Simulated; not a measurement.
# MnIr: a response run at many settings, part 3 of 4

This session takes MnIr and sets out to find the equilibrium cell, relax to small forces and stress and vary one setting at a time.

DFT LDA, scalar-relativistic, plane waves, PAW. The steps go on from the part before.

### Step 5. A stricter relaxation, with the smearing for a metal

The response runs start from a cell at rest, found with their own mesh and filling of the bands.

input.yaml reads:

```yaml
crystal:
  lattice:
    - [2.5998767149, 0.0, 0.0]
    - [0.0, 2.5998767149, 0.0]
    - [0.0, 0.0, 3.5638851516]
  atoms:
    - { symbol: Mn, position: [0.5, 0.5, 0.5] }
    - { symbol: Ir, position: [0.0, 0.0, 0.0] }
basis:
  ecutwfc: 420
kpoints:
  mp_grid: { grid: [16, 16, 12] }
hamiltonian:
  xc: lda
scf:
  occupations: { method: fermi_dirac, width: 0.15 }
output:
  forces: true
  stress: true
  eigenvalues: true
relax:
  adjacent_minimum: "off"
  f_tol: 0.001
  max_steps: 60
  cell: { stress_tol: 0.01 }
```

Started as:

```bash
$ dft run input.yaml --threads 1 --pin off --max-ram 3072MiB --backend cpu --events-out ev --progress --plain --runs-dir out
```

What it wrote:

```text
Warning: RAYON_NUM_THREADS=1 ignored (pool sized by the plan → 1); use --threads N
band count auto-derived: 21 (N_el = 32.0; filled up to band 16; 20 by the electrons, moments and atoms)
Engine: dft, x86_64-unknown-linux-gnu
Pseudopotentials: kind: paw
Pseudopotential: Mn, paw, valence charge 15, recommended cutoff 420 eV (normal), Mn.paw
Pseudopotential: Ir, paw, valence charge 17, recommended cutoff 420 eV (normal), Ir.paw
Functional definition: SPW92
  exchange = slater_x
  correlation = pw_c
Crystal: 2 atoms, lattice volume = 24.090 Å³
Basis set: ecut = 420 eV, 487 PW (Γ)
Bands: 21, of which v1, the nominal top of the filled ones, is band 16 counted from 1 (15 counted from 0)
Symmetry: 16 space group operations
Space group: P4/mmm (ITA 123), of the structure as read, at distance tolerance 2.9e-5 Å
k-points: 315 of 3072
Non-local potential: Mn, projectors of the file, l = 0: 3, l = 1: 2, l = 2: 3, l = 3: 1
Non-local potential: Ir, projectors of the file, l = 0: 3, l = 1: 2, l = 2: 2, l = 3: 1
PAW form: soft (Blöchl's): semilocal exchange-correlation on the pseudo side does not see the compensation charge
PAW frozen core: Mn, regenerated for the run's functional, and the local potential with it (the file was generated under x = pbe(κ = 0.804, μ = 0.2195149727645171), c = pbe(β = 0.06672455060314922))
PAW frozen core: Ir, regenerated for the run's functional, and the local potential with it (the file was generated under x = pbe(κ = 0.804, μ = 0.2195149727645171), c = pbe(β = 0.06672455060314922))
PAW one-centre angular grid: Mn, 590 points (default); XC on 64 Gauss nodes
PAW one-centre angular grid: Ir, 590 points (default); XC on 64 Gauss nodes
Initial density: superposition of atomic densities (neutral atoms: chi_scale 0, normalization atom), corrected by the library's trained network
Initial wavefunctions: pseudopotential atomic-orbital guess
Functional: x = slater, c = lda
SCF iter   1: F=—  HF=-15505.066061 eV  |F-HF|=—  |Δ(HF+E_count)|=         —  Δρ=1.89e-2  dr2=7.01e-2  ethr=1.77e-3  ⟨swp⟩=4.3  Hψ=24272  notcnv=0
preconditioner: auto → none  [metal: Δε(μ)=0.006 eV  Ē_g=7.425 eV  σ=0.150 eV  W_gap=0.01  n_scr=6 (ndim 8)  ℏωp=30.3 eV  f_vac=0.000  D(μ)=2.59/eV (n_scr^D=36)  sad-step TF]
SCF iter   2: F=—  HF=-15505.062252 eV  |F-HF|=—  |Δ(HF+E_count)|=   3.81e-3  Δρ=1.03e-2  dr2=2.43e-2  ethr=2.19e-4  ⟨swp⟩=1.3  Hψ=9249  notcnv=0
SCF iter   3: F=—  HF=-15505.060512 eV  |F-HF|=—  |Δ(HF+E_count)|=   1.74e-3  Δρ=1.40e-3  dr2=2.96e-4  ethr=7.61e-5  ⟨swp⟩=1.0  Hψ=6615  notcnv=0
SCF iter   4: F=—  HF=-15505.060456 eV  |F-HF|=—  |Δ(HF+E_count)|=   5.64e-5  Δρ=4.45e-4  dr2=2.76e-5  ethr=9.25e-7  ⟨swp⟩=2.4  Hψ=11983  notcnv=0
SCF iter   5: F=—  HF=-15505.060444 eV  |F-HF|=—  |Δ(HF+E_count)|=   1.21e-5  Δρ=1.21e-4  dr2=1.24e-6  ethr=8.62e-8  ⟨swp⟩=2.1  Hψ=9236  notcnv=0
SCF iter   6: F=-15505.060444 eV  HF=-15505.060444 eV  |F-HF|=8.29e-9  |Δ(HF+E_count)|=   2.91e-7  Δρ=2.34e-5  dr2=4.56e-8  ethr=3.13e-10  ⟨swp⟩=6.0  Hψ=31148  notcnv=0
SCF 1 converged in 6 iterations: F = -15505.060444 eV  dr2 = 4.56e-8
relax step   1: F+E_penalty+E_count = -15505.06044372 eV  Δ(F+E_penalty+E_count) = +0.000e0 eV  max|allowed force component| = 3.405e-28 eV/Å  Δτ_max = 0.0000 Å  P = +0.985 GPa  Ω = 24.090 Å³  (6 SCF iters, dr2 threshold 1.00e-7 eV, accepted)
Crystal: 2 atoms, lattice volume = 24.178 Å³
Initial density: handed on by an earlier stage of this run
Initial wavefunctions: those handed on with the density
iter 1 solved again at ethr=2.66e-6 eV; its pass at ethr=3.10e-3 eV (dr2=8.52e-4 eV) is discarded
SCF iter   1: F=—  HF=-15505.060746 eV  |F-HF|=—  |Δ(HF+E_count)|=         —  Δρ=1.49e-3  dr2=8.50e-4  ethr=2.66e-6  ⟨swp⟩=2.1  Hψ=29303  notcnv=0
preconditioner: auto → none  [metal: Δε(μ)=0.007 eV  Ē_g=7.372 eV  σ=0.150 eV  W_gap=0.01  n_scr=6 (ndim 8)  ℏωp=30.2 eV  f_vac=0.000  D(μ)=2.60/eV (n_scr^D=36)]
SCF iter   2: F=—  HF=-15505.060695 eV  |F-HF|=—  |Δ(HF+E_count)|=   5.13e-5  Δρ=7.43e-4  dr2=1.91e-4  ethr=2.66e-6  ⟨swp⟩=1.0  Hψ=6615  notcnv=0
SCF iter   3: F=—  HF=-15505.060675 eV  |F-HF|=—  |Δ(HF+E_count)|=   1.95e-5  Δρ=1.17e-4  dr2=5.17e-6  ethr=5.98e-7  ⟨swp⟩=1.0  Hψ=6616  notcnv=0
iter 4 did not close the SCF: its close was put off for the readings that it lacked (scf_convergence_deferred on its scf_iter line)
SCF iter   4: F=-15505.060674 eV  HF=-15505.060674 eV  |F-HF|=1.40e-7  |Δ(HF+E_count)|=   8.95e-7  Δρ=4.05e-5  dr2=1.88e-7  ethr=1.62e-8  ⟨swp⟩=2.2  Hψ=10095  notcnv=0
iter 5 did not close the SCF: its close was put off for the readings that it lacked (scf_convergence_deferred on its scf_iter line)
SCF iter   5: F=-15505.060674 eV  HF=-15505.060674 eV  |F-HF|=9.30e-9  |Δ(HF+E_count)|=   3.16e-8  Δρ=1.07e-5  dr2=1.09e-8  ethr=5.88e-10  ⟨swp⟩=2.2  Hψ=9785  notcnv=0
SCF iter   6: F=-15505.060674 eV  HF=-15505.060674 eV  |F-HF|=4.69e-10  |Δ(HF+E_count)|=   3.61e-9  Δρ=1.52e-6  dr2=4.71e-10  ethr=3.42e-11  ⟨swp⟩=1.9  Hψ=20087  notcnv=0
SCF 2 converged in 6 iterations: F = -15505.060674 eV  dr2 = 4.71e-10
relax step   2: F+E_penalty+E_count = -15505.06067433 eV  Δ(F+E_penalty+E_count) = -2.306e-4 eV  max|allowed force component| = 5.680e-29 eV/Å  Δτ_max = 0.0000 Å  P = -0.329 GPa  Ω = 24.178 Å³  energy of the carried Pulay correction = -3.264e-5 eV  (6 SCF iters, dr2 threshold 2.00e-7 eV, accepted)
Crystal: 2 atoms, lattice volume = 24.156 Å³
iter 1 solved again at ethr=1.78e-7 eV; its pass at ethr=3.10e-3 eV (dr2=5.70e-5 eV) is discarded
SCF iter   1: F=—  HF=-15505.060711 eV  |F-HF|=—  |Δ(HF+E_count)|=         —  Δρ=3.73e-4  dr2=5.61e-5  ethr=1.78e-7  ⟨swp⟩=1.2  Hψ=26015  notcnv=0
preconditioner: auto → none  [metal: Δε(μ)=0.006 eV  Ē_g=7.378 eV  σ=0.150 eV  W_gap=0.01  n_scr=6 (ndim 8)  ℏωp=30.2 eV  f_vac=0.000  D(μ)=2.60/eV (n_scr^D=36)]
SCF iter   2: F=—  HF=-15505.060707 eV  |F-HF|=—  |Δ(HF+E_count)|=   3.60e-6  Δρ=1.92e-4  dr2=1.29e-5  ethr=1.75e-7  ⟨swp⟩=1.0  Hψ=6615  notcnv=0
SCF iter   3: F=—  HF=-15505.060706 eV  |F-HF|=—  |Δ(HF+E_count)|=   8.97e-7  Δρ=3.09e-5  dr2=3.19e-7  ethr=4.04e-8  ⟨swp⟩=1.0  Hψ=6615  notcnv=0
iter 4 did not close the SCF: its close was put off for the readings that it lacked (scf_convergence_deferred on its scf_iter line)
SCF iter   4: F=-15505.060706 eV  HF=-15505.060706 eV  |F-HF|=6.63e-9  |Δ(HF+E_count)|=   4.20e-8  Δρ=1.02e-5  dr2=9.17e-9  ethr=9.98e-10  ⟨swp⟩=2.4  Hψ=9015  notcnv=0
iter 5 did not close the SCF: its close was put off for the readings that it lacked (scf_convergence_deferred on its scf_iter line)
SCF iter   5: F=-15505.060706 eV  HF=-15505.060706 eV  |F-HF|=2.89e-10  |Δ(HF+E_count)|=   2.14e-9  Δρ=2.54e-6  dr2=4.51e-10  ethr=2.86e-11  ⟨swp⟩=2.0  Hψ=9687  notcnv=0
SCF iter   6: F=-15505.060706 eV  HF=-15505.060706 eV  |F-HF|=1.09e-11  |Δ(HF+E_count)|=  1.26e-10  Δρ=2.41e-7  dr2=8.48e-12  ethr=1.41e-12  ⟨swp⟩=1.5  Hψ=18783  notcnv=0
SCF 3 converged in 6 iterations: F = -15505.060706 eV  dr2 = 8.48e-12
relax step   3: F+E_penalty+E_count = -15505.06070633 eV  Δ(F+E_penalty+E_count) = -3.201e-5 eV  max|allowed force component| = 6.409e-30 eV/Å  Δτ_max = 0.0000 Å  P = +0.011 GPa  Ω = 24.156 Å³  energy of the carried Pulay correction = -2.399e-5 eV  (6 SCF iters, dr2 threshold 2.00e-7 eV, accepted)
iter 1 solved again at ethr=2.47e-10 eV; its pass at ethr=3.10e-3 eV (dr2=7.89e-8 eV) is discarded
SCF iter   1: F=—  HF=-15505.060706 eV  |F-HF|=—  |Δ(HF+E_count)|=         —  Δρ=1.33e-5  dr2=6.33e-8  ethr=2.47e-10  ⟨swp⟩=2.2  Hψ=31443  notcnv=0
preconditioner: auto → none  [metal: Δε(μ)=0.007 eV  Ē_g=7.378 eV  σ=0.150 eV  W_gap=0.01  n_scr=6 (ndim 8)  ℏωp=30.2 eV  f_vac=0.000  D(μ)=2.60/eV (n_scr^D=36)]
SCF iter   2: F=—  HF=-15505.060706 eV  |F-HF|=—  |Δ(HF+E_count)|=   7.07e-9  Δρ=7.54e-6  dr2=1.36e-8  ethr=1.98e-10  ⟨swp⟩=1.0  Hψ=6615  notcnv=0
SCF iter   3: F=—  HF=-15505.060706 eV  |F-HF|=—  |Δ(HF+E_count)|=   1.16e-9  Δρ=2.09e-6  dr2=1.33e-9  ethr=4.26e-11  ⟨swp⟩=1.1  Hψ=6752  notcnv=0
iter 4 did not close the SCF: its close was put off for the readings that it lacked (scf_convergence_deferred on its scf_iter line)
SCF iter   4: F=-15505.060706 eV  HF=-15505.060706 eV  |F-HF|=3.64e-11  |Δ(HF+E_count)|=  2.78e-10  Δρ=4.91e-7  dr2=3.93e-11  ethr=4.17e-12  ⟨swp⟩=2.0  Hψ=9580  notcnv=0
iter 5 did not close the SCF: its close was put off for the readings that it lacked (scf_convergence_deferred on its scf_iter line)
SCF iter   5: F=-15505.060706 eV  HF=-15505.060706 eV  |F-HF|=1.82e-12  |Δ(HF+E_count)|=  1.09e-11  Δρ=1.16e-7  dr2=9.61e-13  ethr=1.00e-12  ⟨swp⟩=1.1  Hψ=6639  notcnv=0
iter 6 did not close the SCF: its close was put off for the readings that it lacked (scf_convergence_deferred on its scf_iter line)
SCF iter   6: F=-15505.060706 eV  HF=-15505.060706 eV  |F-HF|=3.64e-12  |Δ(HF+E_count)|=  3.64e-12  Δρ=1.36e-8  dr2=1.02e-14  ethr=1.00e-12  ⟨swp⟩=1.0  Hψ=6615  notcnv=0
iter 7 did not close the SCF: its close was put off for the readings that it lacked (scf_convergence_deferred on its scf_iter line)
SCF iter   7: F=-15505.060706 eV  HF=-15505.060706 eV  |F-HF|=0.00e0  |Δ(HF+E_count)|=  1.82e-12  Δρ=1.88e-9  dr2=4.12e-16  ethr=1.00e-12  ⟨swp⟩=1.0  Hψ=6615  notcnv=0
SCF iter   8: F=-15505.060706 eV  HF=-15505.060706 eV  |F-HF|=0.00e0  |Δ(HF+E_count)|=  1.82e-12  Δρ=9.94e-10  dr2=8.83e-17  ethr=1.00e-12  ⟨swp⟩=1.6  Hψ=14902  notcnv=0
SCF 4 converged in 8 iterations: F = -15505.060706 eV  dr2 = 8.83e-17
relax step   4: F+E_penalty+E_count = -15505.06070617 eV  Δ(F+E_penalty+E_count) = +1.647e-7 eV  max|allowed force component| = 4.531e-29 eV/Å  Δτ_max = 0.0000 Å  P = -0.000 GPa  Ω = 24.156 Å³  energy of the carried Pulay correction = -2.430e-5 eV  (8 SCF iters, dr2 threshold 1.11e-9 eV, accepted)
Initial wavefunctions: pseudopotential atomic-orbital guess (no wavefunctions were taken with the density)
iter 1 solved again at ethr=1.65e-8 eV; its pass at ethr=3.10e-3 eV (dr2=5.28e-6 eV) is discarded
SCF iter   1: F=—  HF=-15505.060736 eV  |F-HF|=—  |Δ(HF+E_count)|=         —  Δρ=5.49e-6  dr2=1.27e-9  ethr=1.65e-8  ⟨swp⟩=3.0  Hψ=45104  notcnv=0
SCF iter   2: F=—  HF=-15505.060729 eV  |F-HF|=—  |Δ(HF+E_count)|=   6.21e-6  Δρ=3.09e-6  dr2=6.54e-10  ethr=3.97e-12  ⟨swp⟩=2.7  Hψ=12785  notcnv=0
SCF iter   3: F=—  HF=-15505.060729 eV  |F-HF|=—  |Δ(HF+E_count)|=  7.28e-12  Δρ=6.89e-7  dr2=5.89e-11  ethr=2.04e-12  ⟨swp⟩=1.0  Hψ=6620  notcnv=0
SCF iter   4: F=—  HF=-15505.060729 eV  |F-HF|=—  |Δ(HF+E_count)|=  7.28e-12  Δρ=1.16e-7  dr2=2.90e-12  ethr=1.84e-13 (applied; sched 1.00e-12)  ⟨swp⟩=2.1  Hψ=9982  notcnv=0
iter 5 did not close the SCF: its close was put off for the readings that it lacked (scf_convergence_deferred on its scf_iter line)
SCF iter   5: F=-15505.060729 eV  HF=-15505.060729 eV  |F-HF|=7.28e-12  |Δ(HF+E_count)|=    0.00e0  Δρ=5.12e-8  dr2=5.38e-13  ethr=9.06e-15 (applied; sched 1.00e-12)  ⟨swp⟩=1.1  Hψ=6846  notcnv=0
iter 6 did not close the SCF: its close was put off for the readings that it lacked (scf_convergence_deferred on its scf_iter line)
SCF iter   6: F=-15505.060729 eV  HF=-15505.060729 eV  |F-HF|=5.46e-12  |Δ(HF+E_count)|=  9.09e-12  Δρ=1.45e-8  dr2=3.21e-14  ethr=2.50e-15 (applied; sched 1.00e-12)  ⟨swp⟩=1.0  Hψ=6615  notcnv=0
iter 7 did not close the SCF: its close was put off for the readings that it lacked (scf_convergence_deferred on its scf_iter line)
SCF iter   7: F=-15505.060729 eV  HF=-15505.060729 eV  |F-HF|=7.28e-12  |Δ(HF+E_count)|=  1.82e-12  Δρ=3.66e-9  dr2=1.32e-15  ethr=2.50e-15 (applied; sched 1.00e-12)  ⟨swp⟩=1.0  Hψ=6615  notcnv=0
iter 8 did not close the SCF: its close was put off for the readings that it lacked (scf_convergence_deferred on its scf_iter line)
SCF iter   8: F=-15505.060729 eV  HF=-15505.060729 eV  |F-HF|=3.64e-12  |Δ(HF+E_count)|=  3.64e-12  Δρ=4.99e-10  dr2=5.12e-17  ethr=2.50e-15 (applied; sched 1.00e-12)  ⟨swp⟩=1.0  Hψ=6615  notcnv=0
SCF iter   9: F=-15505.060729 eV  HF=-15505.060729 eV  |F-HF|=9.09e-12  |Δ(HF+E_count)|=    0.00e0  Δρ=1.57e-10  dr2=6.02e-18  ethr=1.00e-12  ⟨swp⟩=1.9  Hψ=15148  notcnv=0
SCF 5 converged in 9 iterations: F = -15505.060729 eV  dr2 = 6.02e-18
relax step   5: F+E_penalty+E_count = -15505.06072930 eV  Δ(F+E_penalty+E_count) = -2.313e-5 eV  max|allowed force component| = 5.142e-29 eV/Å  Δτ_max = 0.0000 Å  P = +0.001 GPa  Ω = 24.156 Å³  stress off target by 2.64e-3 GPa  SCF on the basis re-selected at this cell (its energy is not comparable with the rows above)  (9 SCF iters)
basis re-selected at this cell: Δ(F+E_penalty+E_count) = -2.313e-5 eV, ΔP = +0.001 GPa vs the last step (what re-selecting the basis moved, of the pressure what is left beyond the Pulay correction that the steps carried, after the strain that the cell walked since its last selection, with what the two solves' SCF thresholds leave and, on support functions, any second-order correction that the steps lacked; it is no measure of the basis error at this ecutwfc). This SCF's stress stands 2.64e-3 GPa from its target on what of the cell is left free (relax.cell.stress_tol is 1.00e-2 GPa) and its largest allowed force component is 5.14e-29 eV/Å (relax.f_tol is 1.00e-3 eV/Å): within both
SCF converged after 9 iterations
Free energy (F): -15505.060729 eV
Harris-Foulkes:  -15505.060729 eV  (|F-HF|=9.09e-12)
Internal energy: -15504.870404 eV  (E = F + TS)
E sigma→0 (E₀):  -15504.965567 eV
Entropy (-TS):   -0.190326 eV (-95.163 meV/atom)
Fermi energy:    23.888219 eV
--- Per-component energies (eV) ---
  E_band       = -217.816452
  E_kinetic    = 934.315911
  E_local      = -2581.457281  (includes V_loc(G=0)·N_el)
  E_nonlocal   = 321.763317
  E_hartree    = 1044.918177
  E_xc         = -382.813482
  E_vxc        = -449.726049  (∫ρ·V_xc dr)
  E_paw        = -10192.831073  (= ΣΔE_a)
  E_vpaw       = -532.548738  (= ΣTr[D̂ρ^β])
  E_aug_tail   = 0.000035  (compensation charges beyond the density's cutoff)
  E_ewald      = -4649.561562
  E_core_change = 0.795555  (= ΣΔE_core)
  E_smearing   = -0.190326  (= −TS)
  E_closure    = -0.000000  (closes the sum)
  Σ components = -15505.060729   (vs F -15505.060729, Δ=0.00e0)
--- Forces (eV/Å), atoms counted from 1 ---
  atom   1  Mn     0.00000000     0.00000000     0.00000000
  atom   2  Ir    -0.00000000     0.00000000     0.00000000
  max |Σ_I F_I| component: 7.70e-29 eV/Å
--- Stress (GPa, compression-positive) ---
       -0.000444       0.000000       0.000000
        0.000000      -0.000444       0.000000
        0.000000       0.000000       0.002644
  P = ⅓ Tr σ = 0.0006 GPa (0.006 kbar)
--- Band table (eV; the first three rows and the last of 315) ---
  k-point 0: bands = ["-68.8910", "-54.7301", "-25.7701", "-25.4266", "-25.4266", "-23.8190", "-23.6830", "-23.6830", "13.6292", "17.0019", "17.0680", "21.2537", "21.2537", "22.1863", "23.5521", "24.0049", "25.3733", "25.8180", "25.8180", "26.9525", "37.0293"]
  k-point 1: bands = ["-68.8910", "-54.7302", "-25.7660", "-25.4255", "-25.4255", "-23.8258", "-23.6842", "-23.6842", "13.7249", "17.0621", "17.0974", "21.2998", "21.2998", "22.1261", "23.5799", "23.9384", "25.3388", "25.6868", "25.6868", "26.5572", "37.2945"]
  k-point 2: bands = ["-68.8909", "-54.7303", "-25.7545", "-25.4227", "-25.4227", "-23.8445", "-23.6875", "-23.6875", "14.0005", "17.1807", "17.2373", "21.4368", "21.4368", "21.9596", "23.6621", "23.7448", "25.2385", "25.3294", "25.3294", "25.5727", "37.9607"]
  k-point 314: bands = ["-68.8113", "-54.6696", "-25.9891", "-25.9891", "-25.5701", "-23.9380", "-23.9380", "-23.8655", "17.0885", "18.8570", "18.8570", "20.5534", "21.5147", "21.5147", "22.9568", "23.7163", "25.3310", "26.4014", "32.7691", "32.7691", "34.0828"]
--- Relaxed structure (4 steps of the walk, 4 accepted, 1 SCFs on fresh bases) ---
  F+E_penalty+E_count = -15505.06072930 eV   max|allowed force component| = 5.142e-29 eV/Å   (the final SCF, on the basis selected at the relaxed cell)
  cell:  # Å, volume = 24.1564 Å³
    - [2.600314145078236, -4.334345354937182e-34, 0.0]
    - [-4.334345354937182e-34, 2.600314145078236, 1.950455409721732e-34]
    - [0.0, 2.6736648833106457e-34, 3.5725673496374295]
  atoms:
    - { symbol: Mn, position: [0.5, 0.5, 0.5000000000000001] }
    - { symbol: Ir, position: [-9.403213884844919e-35, 1.1800714387967345e-36, -1.7976011962970543e-37] }
```

Run time: 21 s. Hardware: 1 thread of Intel Xeon 6975P-C (Granite Rapids), shared host; peak memory 0.47 GiB.

Step by step:

| step | energy from step 1 (eV/cell) | largest force component (eV/Å) | pressure (GPa) | volume (Å³) |
| --- | --- | --- | --- | --- |
| 1 | 0.0000 | 0.0000 | 0.99 | 24.09 |
| 2 | -0.0002 | 0.0000 | -0.33 | 24.18 |
| 3 | -0.0003 | 0.0000 | 0.01 | 24.16 |
| 4 | -0.0003 | 0.0000 | 0.00 | 24.16 |
| 5 | -0.0003 | 0.0000 | 0.00 | 24.16 |

Step 1 is the start. Step 5 repeats the geometry before it on a plane-wave basis chosen anew for that cell, so its energy need not be comparable with the rows above.

|  | before | after | change |
| --- | --- | --- | --- |
| a (Å) | 2.600 | 2.600 | 0.0 % |
| b (Å) | 2.600 | 2.600 | 0.0 % |
| c (Å) | 3.564 | 3.573 | +0.2 % |
| volume (Å³/atom) | 12.04 | 12.08 | +0.3 % |
| shortest distance (Å) | 2.560 | 2.564 | +0.1 % |
| space group (0.01 Å) | P4/mmm | P4/mmm | same |

Forces and stress were held to the start's 16 operations: a distortion of lower symmetry was not tested.

### Step 6. The reference run: phonons at Γ

input.yaml reads:

```yaml
crystal:
  lattice:
    - [2.6003141451, 0.0, 0.0]
    - [0.0, 2.6003141451, 0.0]
    - [0.0, 0.0, 3.5725673496]
  atoms:
    - { symbol: Mn, position: [0.5, 0.5, 0.5] }
    - { symbol: Ir, position: [0.0, 0.0, 0.0] }
basis:
  ecutwfc: 420
kpoints:
  mp_grid: { grid: [16, 16, 12] }
hamiltonian:
  xc: lda
scf:
  occupations: { method: fermi_dirac, width: 0.15 }
output:
  eigenvalues: true
phonons:
  method: dfpt
```

Started as:

```bash
$ dft run input.yaml --threads 1 --pin off --max-ram 3072MiB --backend cpu --events-out ev --progress --plain --runs-dir out
```

What it wrote, cut to the lines that bear on the results:

```text
Warning: RAYON_NUM_THREADS=1 ignored (pool sized by the plan → 1); use --threads N
band count auto-derived: 21 (N_el = 32.0; filled up to band 16; 20 by the electrons, moments and atoms)
zone centre: on kpoints.mp_grid the ground state, and the responses unless they are solved on pairs of k-points, stand on 567 of the mesh's 3072 k-points, reduced under 8 symmetry operations, with k and −k counted as one. Each operation leaves every solved displacement unchanged or reverses it
[...]
--- Phonons (Γ-DFPT): 4 representative perturbations + reference, on 567 of 3072 k-points (Σ response iterations 12) ---
  k mesh reduced under 8 symmetry operations, with k and −k counted as one. Each operation leaves every solved displacement unchanged or reverses it
  ASR residual: 2.659e-3 → 0.000e0 eV/Å²; symmetrization residual: 4.219e-6 eV/Å²
  ASR residual per site (eV/Å²): 2.66e-3 1.88e-3
  Γ frequencies (cm⁻¹): 0.00 0.00 0.00 168.86 168.86 170.39
  non-analytic LO–TO correction: not included (Born effective charges unavailable; polar crystals: no LO–TO splitting at Γ)
```

Run time: 61 s. Hardware: 1 thread of Intel Xeon 6975P-C (Granite Rapids), shared host; peak memory 1.1 GiB.

The optical modes at Γ, the three translations left out (i: imaginary):

```csv
cm⁻¹,modes
169,2
170,1
```

[end of part 3 of 4]
